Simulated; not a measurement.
# YbP: restoring forces

Aim: deform YbP (atom 1 (Yb) moved by (0.029, 0.029, 0.029) Å) and compute stress, forces and field gradients with LAPW, PAW and all-electron datasets made for the crystal.

Method: DFT PBE, scalar-relativistic.

## Step 1: The system as given

The structure is cubic, space group Fm-3m (No. 225). The conventional cell has a = 5.551 Å, b = 5.551 Å, c = 5.551 Å, α = 90.00°, β = 90.00°, γ = 90.00°. Yb (site symmetry m-3m) has 6 P at 2.78 Å as nearest neighbours. Around P (site symmetry m-3m) lie 6 Yb at 2.78 Å.

Structure file:

```
CELL_PARAMETERS angstrom
0.00000 2.77575 2.77575
2.77575 0.00000 2.77575
2.77575 2.77575 0.00000
ATOMIC_POSITIONS crystal
Yb 0.50000 0.50000 0.50000
P 0.00000 0.00000 0.00000
```

Atoms are numbered in the order of the input: Yb1, P2.

## Step 2: The deformed structure

Space group Fm-3m before, R3m after.

## Step 3: All-electron LAPW

input.yaml

```yaml
crystal:
  lattice:
    - [0.0, 2.77575, 2.77575]
    - [2.77575, 0.0, 2.77575]
    - [2.77575, 2.77575, 0.0]
  atoms:
    - { symbol: Yb, position: [0.505200036, 0.505200036, 0.505200036] }
    - { symbol: P, position: [0.0, 0.0, 0.0] }
kpoints:
  mp_grid: { grid: [11, 11, 11] }
scf:
  occupations: { method: fermi_dirac, width: 0.08 }
hamiltonian:
  xc: pbe
  pseudopotentials: { kind: all_electron, lapw: { basis_error: 0.00025 } }
output:
  forces: true
  stress: true
  eigenvalues: true
```

Standard output:

```text
LAPW: plane waves up to 8.674 Å⁻¹, error target 2.5e-4 eV per atom; small_component_spin mean_spin; P in spheres of 1.120 Å, 13 of its electrons in bands, Dirac shells []; Yb in spheres of 1.627 Å, 34 of its electrons in bands, Dirac shells []
Engine: dft
Pseudopotentials: kind: all_electron
Pseudopotential: Yb, LAPW, valence charge 34, Koelling and Harmon's equation, gaussian nucleus
Pseudopotential: P, LAPW, valence charge 13, Koelling and Harmon's equation, gaussian nucleus
Functional definition: PBE
  parameter kappa = 0.804
  parameter beta = 0.06672455060314922
  exchange = pbe_x(kappa = kappa, mu = beta*pi^2/3)
  correlation = pbe_c(beta = beta)
Crystal: 2 atoms, lattice volume = 42.773 Å³
Basis set: ecut = 286.68844090970885 eV, 459 PW (Γ), exchange–correlation at level 2
Bands: 29, of which v1, the nominal top of the filled ones, is band 24 counted from 1 (23 counted from 0)
Symmetry: 6 space group operations
Space group: R3m (ITA 160), of the structure as read, at distance tolerance 3.5e-5 Å
k-points: 146 of 1331 (time reversal used)
Non-local potential: Yb, projectors of the file, none
Non-local potential: P, projectors of the file, none
Initial density: superposition of atomic densities (chi_scale 0.1, normalization cell)
Initial wavefunctions: plane waves of lowest kinetic energy (no species holds an atomic orbital)
Functional: x = pbe(κ = 0.804, μ = 0.2195149727645171), c = pbe(β = 0.06672455060314922)
iter 1 solved again at ethr=1.77e-2 eV; its pass at ethr=1.00e-1 eV (dr2=8.31e0 eV) is discarded
SCF iter   1: F=—  HF=-391860.901670 eV  |F-HF|=—  |Δ(HF+E_count)|=         —  Δρ=1.02e-1  dr2=8.31e0  ethr=1.77e-2  ⟨swp⟩=2.0  Hψ=47731  notcnv=0
automatic band count: the SCF goes on with 34 bands, as 29 were too few: the levels above may hold too much charge
preconditioner: auto → Kerker (q_TF=auto, 2.771 Å⁻¹)  [metal: Δε(μ)=0.004 eV  Ē_g=12.715 eV  σ=0.080 eV  W_gap=0.01  n_scr=14 (ndim 8)  ℏωp=29.5 eV  f_vac=0.000  D(μ)=14.81/eV (n_scr^D=338)]
SCF iter   2: F=—  HF=-391924.664307 eV  |F-HF|=—  |Δ(HF+E_count)|=    6.38e1  Δρ=9.48e-2  dr2=6.62e0  ethr=1.77e-2  ⟨swp⟩=3.0  Hψ=14928  notcnv=0
SCF iter   3: F=—  HF=-391877.871299 eV  |F-HF|=—  |Δ(HF+E_count)|=    4.68e1  Δρ=4.60e-2  dr2=1.40e0  ethr=1.41e-2  ⟨swp⟩=2.0  Hψ=13585  notcnv=0
SCF iter   4: F=—  HF=-391855.190992 eV  |F-HF|=—  |Δ(HF+E_count)|=    2.27e1  Δρ=2.50e-2  dr2=5.64e-1  ethr=2.99e-3  ⟨swp⟩=3.0  Hψ=15635  notcnv=0
SCF iter   5: F=—  HF=-391855.201964 eV  |F-HF|=—  |Δ(HF+E_count)|=         —  Δρ=2.01e-2  dr2=2.47e-1  ethr=1.20e-3  ⟨swp⟩=2.0  Hψ=13506  notcnv=0
the basis was enlarged: its passes take 5.6 MiB over the memory plan, 1 of 1 planned eigensolver slots
SCF iter   6: F=—  HF=-391854.568006 eV  |F-HF|=—  |Δ(HF+E_count)|=   6.34e-1  Δρ=9.39e-3  dr2=6.78e-2  ethr=5.26e-4  ⟨swp⟩=2.0  Hψ=14720  notcnv=0
SCF iter   7: F=—  HF=-391854.807075 eV  |F-HF|=—  |Δ(HF+E_count)|=   2.39e-1  Δρ=2.66e-2  dr2=6.19e-1  ethr=1.44e-4  ⟨swp⟩=2.0  Hψ=14002  notcnv=0  recentre
SCF iter   8: F=—  HF=-391855.001556 eV  |F-HF|=—  |Δ(HF+E_count)|=   1.94e-1  Δρ=3.09e-2  dr2=8.17e-1  ethr=1.44e-4  ⟨swp⟩=2.0  Hψ=12499  notcnv=0
SCF iter   9: F=—  HF=-391854.799717 eV  |F-HF|=—  |Δ(HF+E_count)|=   2.02e-1  Δρ=2.11e-2  dr2=3.72e-1  ethr=1.44e-4  ⟨swp⟩=2.0  Hψ=13668  notcnv=0
SCF iter  10: F=—  HF=-391854.638967 eV  |F-HF|=—  |Δ(HF+E_count)|=   1.61e-1  Δρ=1.38e-2  dr2=1.61e-1  ethr=1.44e-4  ⟨swp⟩=2.0  Hψ=12682  notcnv=0
SCF iter  11: F=—  HF=-391854.544740 eV  |F-HF|=—  |Δ(HF+E_count)|=   9.42e-2  Δρ=4.27e-3  dr2=1.47e-2  ethr=1.44e-4  ⟨swp⟩=2.0  Hψ=13674  notcnv=0
iter 12 solved again at ethr=6.06e-7 eV; its pass at ethr=3.13e-5 eV (dr2=2.85e-4 eV) is discarded
SCF iter  12: F=—  HF=-391854.536529 eV  |F-HF|=—  |Δ(HF+E_count)|=   8.21e-3  Δρ=6.41e-4  dr2=2.85e-4  ethr=6.06e-7  ⟨swp⟩=2.0  Hψ=22886  notcnv=0
SCF iter  13: F=—  HF=-391854.536414 eV  |F-HF|=—  |Δ(HF+E_count)|=   1.15e-4  Δρ=3.32e-4  dr2=9.15e-5  ethr=6.06e-7  ⟨swp⟩=2.0  Hψ=13407  notcnv=0
SCF iter  14: F=—  HF=-391854.536372 eV  |F-HF|=—  |Δ(HF+E_count)|=   4.12e-5  Δρ=1.29e-4  dr2=1.20e-5  ethr=1.95e-7  ⟨swp⟩=2.0  Hψ=13407  notcnv=0
SCF iter  15: F=—  HF=-391854.536369 eV  |F-HF|=—  |Δ(HF+E_count)|=   3.08e-6  Δρ=8.79e-5  dr2=5.63e-6  ethr=2.56e-8  ⟨swp⟩=2.0  Hψ=13407  notcnv=0
SCF iter  16: F=—  HF=-391854.536368 eV  |F-HF|=—  |Δ(HF+E_count)|=   1.27e-6  Δρ=3.64e-5  dr2=9.31e-7  ethr=1.20e-8  ⟨swp⟩=2.0  Hψ=13407  notcnv=0
SCF iter  17: F=—  HF=-391854.536368 eV  |F-HF|=—  |Δ(HF+E_count)|=   4.72e-8  Δρ=1.90e-5  dr2=2.98e-7  ethr=1.98e-9  ⟨swp⟩=2.0  Hψ=13407  notcnv=0
SCF iter  18: F=-391854.536368 eV  HF=-391854.536368 eV  |F-HF|=3.67e-9  |Δ(HF+E_count)|=   5.71e-8  Δρ=4.98e-6  dr2=1.93e-8  ethr=6.34e-10  ⟨swp⟩=2.0  Hψ=13407  notcnv=0
SCF 1 converged in 18 iterations: F = -391854.536368 eV  dr2 = 1.93e-8
SCF converged after 18 iterations
Free energy (F): -391854.536368 eV
Harris-Foulkes:  -391854.536368 eV  (|F-HF|=3.67e-9)
Internal energy: -391854.447898 eV  (E = F + TS)
E sigma→0 (E₀):  -391854.492133 eV
Entropy (-TS):   -0.088470 eV (-44.235 meV/atom)
Fermi energy:    12.866570 eV
--- Per-component energies (eV) ---
  E_band       = -2462.281970
  E_kinetic    = 432356.648717
  E_xc         = -8634.010180
  E_electrostatic = -815577.086435  (all electrons and nuclei)
  E_smearing   = -0.088470  (= −TS)
  E_closure    = 0.000000  (closes the sum)
  E_atoms      = -391845.068474  (free atoms, spherical and without spin; not in F)
  Σ components = -391854.536368   (vs F -391854.536368, Δ=0.00e0)
  Basis errors (estimates in eV, not in F): energy 5.7e-5 per atom: plane waves 4.4e-5 (2.5e-5 summed), levels above the bands 8.4e-74, relativity 1.6e-8, radial functions 1.3e-5, core shells 2.0e-7; eigenvalues (radial functions only) 6.0e-7; not estimated: angular momenta, meshes, grids; target (lapw.basis_error) 2.5e-4; muffin-tin radii P 1.120 Å, Yb 1.627 Å
--- Forces (eV/Å), atoms counted from 1 ---
  atom   1  Yb    -0.17325616    -0.17325616    -0.17325616
  atom   2  P      0.17325849     0.17325849     0.17325849
  max |Σ_I F_I| component: 2.34e-6 eV/Å
--- Stress (GPa, compression-positive) ---
        2.592819      -0.032222      -0.032222
       -0.032222       2.592819      -0.032222
       -0.032222      -0.032222       2.592819
  P = ⅓ Tr σ = 2.5928 GPa (25.928 kbar)
--- Band table (eV; the first three rows and the last of 146) ---
  k-point 0: bands = ["-162.7509", "-162.7509", "-162.6807", "-162.6807", "-162.6804", "-153.8647", "-104.3365", "-104.3363", "-104.3363", "-38.1013", "-10.2138", "-10.2138", "-10.2136", "2.5385", "12.0345", "12.0345", "12.0347", "12.4177", "12.4713", "12.4717", "12.4717", "14.2950", "14.3044", "14.3044", "15.7001", "15.7001", "15.7299", "16.6346", "16.6346", "17.9881", "22.4436", "28.6043", "28.6117", "28.6117"]
  k-point 1: bands = ["-162.7509", "-162.7509", "-162.6807", "-162.6807", "-162.6804", "-153.8647", "-104.3365", "-104.3363", "-104.3363", "-38.1007", "-10.2343", "-10.2158", "-10.2155", "2.6544", "11.9340", "12.0218", "12.0228", "12.4192", "12.4636", "12.4640", "12.4719", "13.6215", "13.8963", "13.9160", "15.8952", "15.9094", "15.9772", "17.1746", "17.1848", "18.5378", "22.8542", "27.4396", "28.0186", "28.0285"]
  k-point 2: bands = ["-162.7509", "-162.7509", "-162.6807", "-162.6807", "-162.6804", "-153.8647", "-104.3365", "-104.3363", "-104.3363", "-38.0990", "-10.2886", "-10.2210", "-10.2208", "2.9842", "11.4385", "11.9751", "11.9766", "12.4216", "12.4448", "12.4452", "12.4725", "12.8239", "13.2452", "13.2546", "16.1859", "16.3888", "16.3977", "18.3572", "18.3667", "19.7520", "23.8537", "25.7688", "26.6246", "26.6440"]
  k-point 145: bands = ["-162.7509", "-162.7509", "-162.6807", "-162.6807", "-162.6804", "-153.8647", "-104.3365", "-104.3363", "-104.3363", "-38.0934", "-10.4532", "-10.2517", "-10.2412", "4.4278", "8.9188", "11.4822", "11.5628", "12.3677", "12.3847", "12.3886", "12.4179", "12.4243", "12.4853", "12.4931", "17.7300", "18.6493", "18.9558", "19.5531", "21.1115", "21.3610", "23.4465", "23.7006", "24.7037", "25.9754"]
```

Wall time 2.6 min (1 thread, shared host).

In short: pressure 2.59 GPa; no gap; largest force 0.300 eV/Å.

## Step 4: PAW with frozen cores

Changes to input.yaml since step 3:

```diff
@@ -14,3 +14,3 @@
   xc: pbe
-  pseudopotentials: { kind: all_electron, lapw: { basis_error: 0.00025 } }
+  pseudopotentials: { kind: paw }
 output:
@@ -19 +19,2 @@
   eigenvalues: true
+  efg: { contact_densities: true }
```

Standard output:

```text
Yb: output.efg is read without spin–orbit coupling, which moves field gradients at and beside such atoms by some per cent and up to a factor of two; PAW files take it under magnetization.noncollinear and magnetization.spin_orbit
[... 1 set-up line as earlier in the session ...]
Pseudopotentials: kind: paw
Pseudopotential: Yb, paw, valence charge 24, recommended cutoff 420 eV (normal)
Pseudopotential: P, paw, valence charge 5, recommended cutoff 420 eV (normal)
[... 5 set-up lines as earlier in the session ...]
Crystal: 2 atoms, lattice volume = 42.773 Å³
Basis set: ecut = 420 eV, 869 PW (Γ), exchange–correlation on 54×54×54 points (8 copies of the dense FFT grid, shifted against one another)
Bands: 19, of which v1, the nominal top of the filled ones, is band 15 counted from 1 (14 counted from 0)
[... 2 set-up lines as earlier in the session ...]
k-points: 146 of 1331 (time reversal used)
Non-local potential: Yb, projectors of the file, l = 0: 3, l = 1: 2, l = 2: 2, l = 3: 3
Non-local potential: P, projectors of the file, l = 0: 2, l = 1: 2, l = 2: 2
PAW form: soft (Blöchl's): semilocal exchange-correlation on the pseudo side does not see the compensation charge
PAW one-centre angular grid: Yb, 590 points (default); XC on 64 Gauss nodes
PAW one-centre angular grid: P, 110 points (default); XC on 64 Gauss nodes
Initial density: superposition of atomic densities (neutral atoms: chi_scale 0, normalization atom), corrected by the library's trained network
Initial wavefunctions: pseudopotential atomic-orbital guess
[... 1 set-up line as earlier in the session ...]
SCF iter   1: F=—  HF=-14553.110142 eV  |F-HF|=—  |Δ(HF+E_count)|=         —  Δρ=1.01e-3  dr2=2.07e-4  ethr=1.77e-3  ⟨swp⟩=5.6  Hψ=13773  notcnv=0
preconditioner: auto → Kerker (q_TF=auto, 2.557 Å⁻¹)  [metal: Δε(μ)=0.024 eV  Ē_g=11.043 eV  σ=0.080 eV  W_gap=0.08  n_scr=14 (ndim 8)  ℏωp=29.5 eV  f_vac=0.000  D(μ)=3.53/eV (n_scr^D=50)]
SCF iter   2: F=—  HF=-14553.107961 eV  |F-HF|=—  |Δ(HF+E_count)|=   2.18e-3  Δρ=7.28e-4  dr2=1.80e-4  ethr=7.15e-7  ⟨swp⟩=4.0  Hψ=9547  notcnv=0
SCF iter   3: F=—  HF=-14553.107852 eV  |F-HF|=—  |Δ(HF+E_count)|=   1.09e-4  Δρ=3.16e-4  dr2=3.73e-5  ethr=6.22e-7  ⟨swp⟩=1.9  Hψ=4613  notcnv=0
SCF iter   4: F=—  HF=-14553.107799 eV  |F-HF|=—  |Δ(HF+E_count)|=   5.31e-5  Δρ=1.21e-4  dr2=9.11e-6  ethr=1.29e-7  ⟨swp⟩=2.5  Hψ=4778  notcnv=0
SCF iter   5: F=—  HF=-14553.107801 eV  |F-HF|=—  |Δ(HF+E_count)|=   2.94e-6  Δρ=4.15e-5  dr2=1.16e-6  ethr=3.14e-8  ⟨swp⟩=2.2  Hψ=4508  notcnv=0
SCF iter   6: F=-14553.107801 eV  HF=-14553.107801 eV  |F-HF|=5.75e-8  |Δ(HF+E_count)|=   2.06e-7  Δρ=1.29e-5  dr2=5.02e-8  ethr=3.45e-10  ⟨swp⟩=6.1  Hψ=17672  notcnv=0
SCF 1 converged in 6 iterations: F = -14553.107801 eV  dr2 = 5.02e-8
SCF converged after 6 iterations
Free energy (F): -14553.107801 eV
Harris-Foulkes:  -14553.107801 eV  (|F-HF|=5.75e-8)
Internal energy: -14553.019252 eV  (E = F + TS)
E sigma→0 (E₀):  -14553.063527 eV
Entropy (-TS):   -0.088549 eV (-44.274 meV/atom)
Fermi energy:    11.410599 eV
--- Per-component energies (eV) ---
  E_band       = 56.405909
  E_kinetic    = 436.250730
  E_local      = -6192.920947  (includes V_loc(G=0)·N_el)
  E_nonlocal   = 559.447346
  E_hartree    = 2696.980096
  E_xc         = -230.805184
  E_vxc        = -272.014413  (∫ρ·V_xc dr)
  E_paw        = -7909.341328  (= ΣΔE_a)
  E_vpaw       = 131.689286  (= ΣTr[D̂ρ^β])
  E_aug_tail   = 0.000006  (compensation charges beyond the density's cutoff)
  E_ewald      = -3912.629971
  E_smearing   = -0.088549  (= −TS)
  E_closure    = 0.000000  (closes the sum)
  Σ components = -14553.107801   (vs F -14553.107801, Δ=0.00e0)
--- Forces (eV/Å), atoms counted from 1 ---
  atom   1  Yb    -0.17324999    -0.17324999    -0.17324999
  atom   2  P      0.17324818     0.17324818     0.17324818
  max |Σ_I F_I| component: 1.81e-6 eV/Å
--- Stress (GPa, compression-positive) ---
        2.596920      -0.032205      -0.032205
       -0.032205       2.596920      -0.032205
       -0.032205      -0.032205       2.596920
  P = ⅓ Tr σ = 2.5969 GPa (25.969 kbar)
--- PAW observables at the nuclei: V_zz in 10²¹ V/m², potentials from the cell's mean, atoms counted from 1 ---
  atom   1  Yb V_zz =    +0.103969   η = 0.0000   by run symmetry: allowed
            electrostatic potential = -13559.653470 V   contact ρ = 6429023.119400 e/Å³
  atom   2  P  V_zz =    +0.025437   η = 0.0000   by run symmetry: allowed
            electrostatic potential = -1500.042381 V   contact ρ = 16020.401222 e/Å³
--- Band table (eV; the first three rows and the last of 146) ---
  k-point 0: bands = ["-39.5470", "-11.6609", "-11.6609", "-11.6606", "1.0823", "10.5784", "10.5784", "10.5785", "10.9634", "11.0156", "11.0161", "11.0161", "12.8401", "12.8495", "12.8495", "14.2432", "14.2432", "14.2730", "15.1774"]
  k-point 1: bands = ["-39.5464", "-11.6814", "-11.6628", "-11.6625", "1.1983", "10.4781", "10.5657", "10.5667", "10.9648", "11.0079", "11.0084", "11.0163", "12.1661", "12.4408", "12.4606", "14.4385", "14.4525", "14.5207", "15.7179"]
  k-point 2: bands = ["-39.5448", "-11.7357", "-11.6681", "-11.6678", "1.5283", "9.9831", "10.5190", "10.5204", "10.9672", "10.9891", "10.9897", "11.0169", "11.3677", "11.7891", "11.7985", "14.7300", "14.9319", "14.9409", "16.9009"]
  k-point 145: bands = ["-39.5392", "-11.9003", "-11.6988", "-11.6883", "2.9733", "7.4621", "10.0256", "10.1062", "10.9114", "10.9286", "10.9325", "10.9618", "10.9683", "11.0296", "11.0385", "16.2742", "17.1924", "17.4992", "18.0966"]
```

Run time: 12 s. Hardware: 1 thread, shared host.

This run gives: pressure 2.60 GPa; no gap; largest force 0.300 eV/Å; Vzz Yb1 0.10 (η = 0.00), P2 0.03 (η = 0.00) (10²¹ V/m²).

(Continued in part 2 of 2.)
